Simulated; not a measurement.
# BGeNH (sextet): one geometry, many settings

What do other methods and options give for BGeNH (sextet) at this geometry, and how long do they take?

The runs use an electronic-structure code, Gaussian basis; the settings change from run to run.

27 further runs of the same task are left out: 12 that didn't finish, 15 set aside as unsound or not needed. Runs told in other sessions of the task aren't counted.

### Step 1. What is computed

The geometry is a PBE0/def2-TZVP stationary point (not a proven minimum) of the parent state, kept for this charge and spin. No spin-orbit coupling is included. The filled d shell of Ge may be among the frozen orbitals whatever the setting's name suggests.

4 atoms, charge 0, spin multiplicity 6.

Atoms are counted from 1 here; the program's logs count them from 0.

Bond lengths: B1–Ge2 2.138 Å, B1–N3 1.346 Å, B1–H4 1.181 Å, Ge2–N3 1.938 Å. Angles: Ge2–B1–N3 62.9°, Ge2–B1–H4 145.5°, N3–B1–H4 151.6°, B1–Ge2–N3 38.2°, B1–N3–Ge2 79.0°.

### Step 2. MP2 on UHF/cc-pVDZ

Input file in.yaml:

```yaml
crystal:
  periodic: [false, false, false]
  atoms:
    - {symbol: B, position_ang: [0.000000, 0.535353, 1.574476]}
    - {symbol: Ge, position_ang: [0.000000, 0.049350, -0.507987]}
    - {symbol: N, position_ang: [0.000000, -0.770467, 1.248606]}
    - {symbol: H, position_ang: [0.000000, 1.408034, 2.370817]}
basis:
  gaussian: {orbitals: cc-pVDZ}
magnetization: {spin_polarized: true, initial_magnetization: 5}
hamiltonian: {pseudopotentials: {relativity: none}}
correlation: {method: mp2, electrons: outside_noble_gas}
output: {forces: true}
```

The run is started by

```
$ dft run in.yaml --threads 1 --pin off --events-out ev --progress --plain --max-ram 2393MiB
```

Output:

```text
Functional definition: HF
  name "HF"
  cite "Fock, Z. Phys. 61, 126 (1930) doi:10.1007/BF01340294"
  parent pbe
  exchange = exact_x
  correlation = 0
640 factors; integrals over basis functions are off by at most 7.7e-4 eV
mean field evaluation 1: about -58632.5548 eV, gradient 1.3e1 eV
mean field evaluation 2: about -58632.6608 eV, gradient 1.3e1 eV
mean field evaluation 4: about -58634.2957 eV, gradient 2.3e0 eV
mean field evaluation 8: about -58634.4114 eV, gradient 4.1e-1 eV
mean field evaluation 16: about -58634.4283 eV, gradient 2.4e-6 eV
mean field evaluation 32: about -58634.4251 eV, gradient 1.5e-1 eV
mean field -58634.42831875 eV, -2154.7754968710 hartree, gradient 2.4e-6 eV, S^2 8.793336; 5 other end points of the search recorded, 0 dependent functions left out
16 core orbitals not correlated: weight in the atoms' cores, before any rotation towards them, 0.996 or more for the frozen orbitals, at most 0.003 for the correlated occupied ones
reference -58634.42831875 eV, -2154.7754968710 hartree; 9, 4 occupied and 35, 40 virtual orbitals, 640 factors
second order -6.16642852 eV of doubles, -0.00000000 eV of singles
the calculation of the forces begins
Total energy: -58640.59474727 eV, -2155.0021089395 hartree
Atom 0 at     0.000000     0.535353     1.574476 Å, force    -0.000000     8.634448     3.348947 eV/Å
Atom 1 at     0.000000     0.049350    -0.507987 Å, force    -0.000000     0.152698    -1.830661 eV/Å
Atom 2 at     0.000000    -0.770467     1.248606 Å, force     0.000000    -8.909697    -1.431388 eV/Å
Atom 3 at     0.000000     1.408034     2.370817 Å, force    -0.000000     0.122551    -0.086898 eV/Å
Dipole moment:     0.000000    -0.017353    -0.489403 e Å
```

Wall time 6.5 s (1 thread of Arm Neoverse N1, shared host).

From the report: ⟨S²⟩ of the determinant 8.793 (pure sextet: 8.75).

### Step 3. CASSCF(7,6)/6-31G

Input file in.yaml:

```yaml
crystal:
  periodic: [false, false, false]
  atoms:
    - {symbol: B, position_ang: [0.000000, 0.535353, 1.574476]}
    - {symbol: Ge, position_ang: [0.000000, 0.049350, -0.507987]}
    - {symbol: N, position_ang: [0.000000, -0.770467, 1.248606]}
    - {symbol: H, position_ang: [0.000000, 1.408034, 2.370817]}
basis:
  gaussian: {orbitals: 6-31G}
magnetization: {spin_polarized: false, initial_magnetization: 5}
correlation: {active_space: {window: {electrons: 7, orbitals: 6}, states: [{multiplicity: 6, weights: [1, 0.5, 1]}]}}
```

Launched as before.

Output, shortened:

```text
Functional definition: HF
  name "HF"
  cite "Fock, Z. Phys. 61, 126 (1930) doi:10.1007/BF01340294"
  parent pbe
[...]
930 factors; integrals over basis functions are off by at most 8.9e-8 eV
[...]
mean field -58624.64601530 eV, -2154.4160038499 hartree, gradient 2.3e-6 eV, S^2 8.750000; 11 other end points of the search recorded, 0 dependent functions left out
reference -58624.64601530 eV, -2154.4160038499 hartree; 25, 20 occupied and 24, 29 virtual orbitals, 930 factors
state -58624.47155097 eV, -2154.4095924043 hartree
state -58622.50608099 eV, -2154.3373627144 hartree
state -58622.43853577 eV, -2154.3348804734 hartree
Total energy: -58623.26525089 eV, -2154.3652616940 hartree
```

Wall time 12 s (1 thread of Arm Neoverse N1, shared host).

From the report: 6 determinants; active occupations (of the averaged states) 1.40, 1.40, 1.20, 1.00, 1.00, 1.00.

### Step 4. CASCI(7,6)/STO-3G

Edit in.yaml of step 3 so:

```diff
@@ -8,4 +8,5 @@
 basis:
-  gaussian: {orbitals: 6-31G}
+  gaussian: {orbitals: STO-3G}
 magnetization: {spin_polarized: false, initial_magnetization: 5}
-correlation: {active_space: {window: {electrons: 7, orbitals: 6}, states: [{multiplicity: 6, weights: [1, 0.5, 1]}]}}
+correlation: {active_space: {window: {electrons: 7, orbitals: 6}, fixed_orbitals: true}}
+accuracy: high
```

Same command.

Output:

```text
Functional definition: HF
  name "HF"
  cite "Fock, Z. Phys. 61, 126 (1930) doi:10.1007/BF01340294"
  parent pbe
  exchange = exact_x
  correlation = 0
450 factors; integrals over basis functions are off by at most 3.4e-9 eV
mean field evaluation 1: about -57962.7095 eV, gradient 1.1e1 eV
mean field evaluation 2: about -57962.7923 eV, gradient 1.1e1 eV
mean field evaluation 4: about -57963.5933 eV, gradient 1.1e0 eV
mean field evaluation 8: about -57963.6363 eV, gradient 1.3e-1 eV
mean field evaluation 16: about -57963.6391 eV, gradient 2.9e-8 eV
mean field evaluation 32: about -57963.6256 eV, gradient 5.2e-1 eV
mean field -57963.63907368 eV, -2130.1244467919 hartree, gradient 5.1e-8 eV, S^2 8.750000; 8 other end points of the search recorded, 0 dependent functions left out
reference -57963.63907368 eV, -2130.1244467919 hartree; 25, 20 occupied and 4, 9 virtual orbitals, 450 factors
state -57963.63907368 eV, -2130.1244467919 hartree
Total energy: -57963.63907368 eV, -2130.1244467919 hartree
```

Wall time 1.1 s (1 thread of Arm Neoverse N1, shared host).

From the report: 3 determinants; active occupations 2.00, 1.00, 1.00, 1.00, 1.00, 1.00. With so small a space the active step adds no correlation: the energy is the mean field's.

### Step 5. BCCD(T) on ROHF/STO-3G

Edit in.yaml of step 4 so:

```diff
@@ -10,3 +10,3 @@
 magnetization: {spin_polarized: false, initial_magnetization: 5}
-correlation: {active_space: {window: {electrons: 7, orbitals: 6}, fixed_orbitals: true}}
-accuracy: high
+correlation: {method: bccd_t, electrons: outside_noble_gas}
+scf: {omitted_lower_state_checks: [cluster_reference]}
```

The command is unchanged.

Output, shortened:

```text
Functional definition: HF
  name "HF"
  cite "Fock, Z. Phys. 61, 126 (1930) doi:10.1007/BF01340294"
  parent pbe
[...]
326 factors; integrals over basis functions are off by at most 5.9e-5 eV
[...]
mean field -57963.63882569 eV, -2130.1244376787 hartree, gradient 2.9e-6 eV, S^2 8.750000; 8 other end points of the search recorded, 0 dependent functions left out
16 core orbitals not correlated, not the lowest: weight in the atoms' cores, before any rotation towards them, 0.754 or more for the frozen orbitals, at most 0.222 for the correlated occupied ones
reference -57963.63882569 eV, -2130.1244376787 hartree; 9, 4 occupied and 4, 9 virtual orbitals, 326 factors
second order -1.78071120 eV of doubles, -0.10620573 eV of singles
cycle   1  -2.37161762 eV  change   -4.8e-1 eV  update   7.1e-2
[...]
cycle  15  -2.70744920 eV  change    3.8e-7 eV  update   8.1e-6
perturbative correction -0.05758059 eV, -0.0021160475 hartree
Total energy: -57966.40385547 eV, -2130.2260506490 hartree
Checks for a lower state left out: cluster_reference
```

It took 1.3 s on 1 thread of Arm Neoverse N1, shared host.

From the report: correlation -2.7650 eV; largest double amplitude 0.09.

### Step 6. CCSD/def2-SVP

Edit in.yaml of step 5 so:

```diff
@@ -8,5 +8,5 @@
 basis:
-  gaussian: {orbitals: STO-3G}
+  gaussian: {orbitals: def2-SVP}
 magnetization: {spin_polarized: false, initial_magnetization: 5}
-correlation: {method: bccd_t, electrons: outside_noble_gas}
-scf: {omitted_lower_state_checks: [cluster_reference]}
+hamiltonian: {xc: {name: PBE0}}
+correlation: {method: ccsd, electrons: outside_noble_gas, diis_vectors: 12}
```

Launched as before.

Output, shortened:

```text
Functional definition: PBE0
  name "PBE0"
  cite "Adamo & Barone, J. Chem. Phys. 110, 6158 (1999) doi:10.1063/1.478522"
  cite "Perdew, Burke & Ernzerhof, Phys. Rev. Lett. 77, 3865 (1996) doi:10.1103/PhysRevLett.77.3865"
  parent pbe
[...]
653 factors; integrals over basis functions are off by at most 1.1e-3 eV
[...]
mean field -58672.19206615 eV, -2156.1632889910 hartree, gradient 4.9e-6 eV, S^2 8.750000; 4 other end points of the search recorded, 0 dependent functions left out
[...]
16 core orbitals not correlated: weight in the atoms' cores, before any rotation towards them, 0.997 or more for the frozen orbitals, at most 0.003 for the correlated occupied ones
reference -58625.34020931 eV, -2154.4415150095 hartree; 9, 4 occupied and 40, 45 virtual orbitals, 653 factors
second order -6.78964696 eV of doubles, -0.39046161 eV of singles
cycle   1  -7.51821684 eV  change   -3.4e-1 eV  update   7.4e-2
[...]
cycle  12  -7.81340075 eV  change    1.1e-6 eV  update   1.3e-5
Total energy: -58633.15361007 eV, -2154.7286521910 hartree
```

Wall time 16 s (1 thread of Arm Neoverse N1, shared host).

From the report: correlation -7.8134 eV; T1 0.023; largest double amplitude 0.05. The orbitals are Kohn-Sham ones, so correlation energy and T1 don't compare with those on Hartree-Fock orbitals.

### Step 7. BCCD on ROHF/STO-3G

Edit in.yaml of step 6 so:

```diff
@@ -8,5 +8,5 @@
 basis:
-  gaussian: {orbitals: def2-SVP}
+  gaussian: {orbitals: STO-3G}
 magnetization: {spin_polarized: false, initial_magnetization: 5}
-hamiltonian: {xc: {name: PBE0}}
-correlation: {method: ccsd, electrons: outside_noble_gas, diis_vectors: 12}
+correlation: {method: bccd, electrons: all}
+scf: {lower_state_search: light}
```

Same command.

Output, shortened:

```text
Functional definition: HF
  name "HF"
  cite "Fock, Z. Phys. 61, 126 (1930) doi:10.1007/BF01340294"
  parent pbe
[...]
326 factors; integrals over basis functions are off by at most 5.9e-5 eV
[...]
mean field -57963.63882569 eV, -2130.1244376787 hartree, gradient 2.9e-6 eV, S^2 8.750000; 10 other end points of the search recorded, 0 dependent functions left out
[...]
determinant -57963.63882569 eV, -2130.1244376787 hartree, with singles and doubles -57966.44217026 eV, -2130.2274586912 hartree
determinant -57962.54395450 eV, -2130.0842019046 hartree, with singles and doubles -57965.18177566 eV, -2130.1811400443 hartree
determinant -57961.53609508 eV, -2130.0471637539 hartree, with singles and doubles -57964.40953366 eV, -2130.1527606740 hartree
determinant -57961.21924794 eV, -2130.0355198363 hartree, with singles and doubles -57964.45300627 eV, -2130.1543582629 hartree
reference -57963.63882569 eV, -2130.1244376787 hartree; 25, 20 occupied and 4, 9 virtual orbitals, 326 factors
second order -1.86592870 eV of doubles, -0.11488178 eV of singles
cycle   1  -2.80354920 eV  change   -2.0e-4 eV  update   7.9e-3
[...]
cycle  11  -2.80157121 eV  change    4.0e-5 eV  update   4.3e-5
Total energy: -57966.44039690 eV, -2130.2273935217 hartree
```

Run time: 6.5 s. Hardware: 1 thread of Arm Neoverse N1, shared host.

From the report: correlation -2.8016 eV; largest double amplitude 0.09.

### Step 8. BCCD on UHF/STO-3G

Edit in.yaml of step 7 so:

```diff
@@ -8,5 +8,5 @@
 basis:
-  gaussian: {orbitals: STO-3G}
-magnetization: {spin_polarized: false, initial_magnetization: 5}
-correlation: {method: bccd, electrons: all}
-scf: {lower_state_search: light}
+  gaussian: {orbitals: STO-3G, point_charges: [{charge: 0.50, position_ang: [3.817, -0.926, 0.229]}]}
+magnetization: {spin_polarized: true, initial_magnetization: 5}
+correlation: {method: bccd, electrons: outside_noble_gas}
+output: {forces: true}
```

Launched as before.

Output, shortened:

```text
Functional definition: HF
  name "HF"
  cite "Fock, Z. Phys. 61, 126 (1930) doi:10.1007/BF01340294"
  parent pbe
[...]
326 factors; integrals over basis functions are off by at most 5.9e-5 eV
[...]
mean field -57963.87404763 eV, -2130.1330819256 hartree, gradient 2.6e-6 eV, S^2 8.787628; 6 other end points of the search recorded, 0 dependent functions left out
determinant -57963.87404763 eV, -2130.1330819256 hartree, with singles and doubles -57966.34749716 eV, -2130.2239795191 hartree
determinant -57962.71334546 eV, -2130.0904269075 hartree, with singles and doubles -57965.08563871 eV, -2130.1776070763 hartree
determinant -57961.52540166 eV, -2130.0467707781 hartree, with singles and doubles -57964.37645354 eV, -2130.1515450020 hartree
16 core orbitals not correlated, not the lowest: weight in the atoms' cores, before any rotation towards them, 0.725 or more for the frozen orbitals, at most 0.265 for the correlated occupied ones
reference -57963.87404763 eV, -2130.1330819256 hartree; 9, 4 occupied and 4, 9 virtual orbitals, 326 factors
second order -1.62206303 eV of doubles, -0.00000000 eV of singles
cycle   1  -2.46858688 eV  change    4.9e-3 eV  update   7.0e-3
[...]
cycle  17  -2.46663945 eV  change   -2.2e-7 eV  update   5.8e-7
[...]
Total energy: -57966.34068709 eV, -2130.2237292535 hartree
Atom 0 at     0.000000     0.535353     1.574476 Å, force     0.169751    12.549999     3.851287 eV/Å
Atom 1 at     0.000000     0.049350    -0.507987 Å, force    -0.117141     0.236080    -0.737136 eV/Å
Atom 2 at     0.000000    -0.770467     1.248606 Å, force     0.003412   -12.402205    -2.626930 eV/Å
Atom 3 at     0.000000     1.408034     2.370817 Å, force    -0.064940    -0.379359    -0.534147 eV/Å
Dipole moment:    -0.042176    -0.000505    -0.589197 e Å
```

Run time: 2.7 s. Hardware: 1 thread of Arm Neoverse N1, shared host.

From the report: ⟨S²⟩ of the determinant 8.788 (pure sextet: 8.75); correlation -2.4666 eV; largest double amplitude 0.09.

### Step 9. CASSCF(9,7)/6-31G

Input file in.yaml:

```yaml
crystal:
  periodic: [false, false, false]
  atoms:
    - {symbol: B, position_ang: [0.000000, 0.535353, 1.574476]}
    - {symbol: Ge, position_ang: [0.000000, 0.049350, -0.507987]}
    - {symbol: N, position_ang: [0.000000, -0.770467, 1.248606]}
    - {symbol: H, position_ang: [0.000000, 1.408034, 2.370817]}
basis:
  gaussian: {orbitals: 6-31G}
magnetization: {spin_polarized: false, initial_magnetization: 5}
correlation: {active_space: {window: {electrons: 9, orbitals: 7}, states: [{multiplicity: 6, weights: [1, 1, 0.5]}], root: 1}}
```

The command is unchanged.

Output, shortened:

```text
Functional definition: HF
  name "HF"
  cite "Fock, Z. Phys. 61, 126 (1930) doi:10.1007/BF01340294"
  parent pbe
[...]
930 factors; integrals over basis functions are off by at most 8.9e-8 eV
[...]
mean field -58624.64601530 eV, -2154.4160038499 hartree, gradient 2.3e-6 eV, S^2 8.750000; 11 other end points of the search recorded, 0 dependent functions left out
reference -58624.64601530 eV, -2154.4160038499 hartree; 25, 20 occupied and 24, 29 virtual orbitals, 930 factors
state -58624.61473556 eV, -2154.4148543408 hartree
state -58622.76204747 eV, -2154.3467693093 hartree
state -58622.31611982 eV, -2154.3303817704 hartree
Total energy: -58622.76204747 eV, -2154.3467693093 hartree
```

Wall time 13 s (1 thread of Arm Neoverse N1, shared host).

From the report: 21 determinants; active occupations (of the averaged states) 1.99, 1.40, 1.39, 1.21, 1.01, 1.00, 1.00.

### Step 10. BCCD(T)/cc-pVDZ

Edit in.yaml of step 9 so:

```diff
@@ -8,4 +8,6 @@
 basis:
-  gaussian: {orbitals: 6-31G}
+  gaussian: {orbitals: cc-pVDZ}
 magnetization: {spin_polarized: false, initial_magnetization: 5}
-correlation: {active_space: {window: {electrons: 9, orbitals: 7}, states: [{multiplicity: 6, weights: [1, 1, 0.5]}], root: 1}}
+hamiltonian: {xc: {name: PBE0}}
+correlation: {method: bccd_t, electrons: outside_noble_gas, diis_vectors: 12}
+accuracy: high
```

Launched as before.

Output, shortened:

```text
Functional definition: PBE0
  name "PBE0"
  cite "Adamo & Barone, J. Chem. Phys. 110, 6158 (1999) doi:10.1063/1.478522"
  cite "Perdew, Burke & Ernzerhof, Phys. Rev. Lett. 77, 3865 (1996) doi:10.1103/PhysRevLett.77.3865"
  parent pbe
[...]
1281 factors; integrals over basis functions are off by at most 4.4e-9 eV
[...]
mean field -58680.32578260 eV, -2156.4621975570 hartree, gradient 6.0e-8 eV, S^2 8.750000; 7 other end points of the search recorded, 0 dependent functions left out
[...]
16 core orbitals not correlated: weight in the atoms' cores, before any rotation towards them, 0.997 or more for the frozen orbitals, at most 0.003 for the correlated occupied ones
reference -58633.63034345 eV, -2154.7461718195 hartree; 9, 4 occupied and 35, 40 virtual orbitals, 1281 factors
second order -6.73078695 eV of doubles, -0.38268848 eV of singles
cycle   1  -7.51639198 eV  change   -4.0e-1 eV  update   7.4e-2
[...]
cycle  30  -7.78828438 eV  change   3.2e-10 eV  update  7.3e-10
perturbative correction -0.26688406 eV, -0.0098078082 hartree
Total energy: -58641.68551188 eV, -2155.0421937996 hartree
```

Run time: 45 s. Hardware: 1 thread of Arm Neoverse N1, shared host; peak memory 0.29 GiB.

From the report: correlation -8.0552 eV; largest double amplitude 0.04.

### Step 11. All runs side by side


```csv
level,correlated,functions,energy (eV),from UCCSDT(Q) (meV),time
MP2 on UHF/cc-pVDZ,outside noble gas,60,-58640.5947,,6.5 s
"CASSCF(7,6)/6-31G (mean of several states)",,49,-58623.2653,,12 s
"CASCI(7,6)/STO-3G",,29,-57963.6391,,1.1 s
BCCD(T) on ROHF/STO-3G,outside noble gas,29,-57966.4039,,1.3 s
CCSD/def2-SVP (on PBE0 orbitals),outside noble gas,65,-58633.1536,,16 s
BCCD on ROHF/STO-3G,all,29,-57966.4404,,6.5 s
BCCD on UHF/STO-3G (beside a point charge),outside noble gas,29,-57966.3407,,2.7 s
"CASSCF(9,7)/6-31G (excited root 1 of an average)",,49,-58622.7620,,13 s
BCCD(T)/cc-pVDZ (on PBE0 orbitals),outside noble gas,60,-58641.6855,235.7,45 s
```

### Step 12. Outcome

| quantity | value |
| --- | --- |
| runs | 9 |
| quickest | CASCI(7,6)/STO-3G, 1.1 s |
| slowest | BCCD(T)/cc-pVDZ (on PBE0 orbitals), 45 s |

Total energies in different bases, with other cores or another treatment of relativity can't be set against each other. «valence» and «outside noble gas» are the program's key words; the logs give how many orbitals each freezes, and for Ga to Kr the 3d shell needn't follow the word's plain sense. BCCD(T)/cc-pVDZ (on PBE0 orbitals) took 39 times as long as CASCI(7,6)/STO-3G; the jobs differ in more than the method. Cores frozen from Kohn-Sham orbitals shift the total energy.
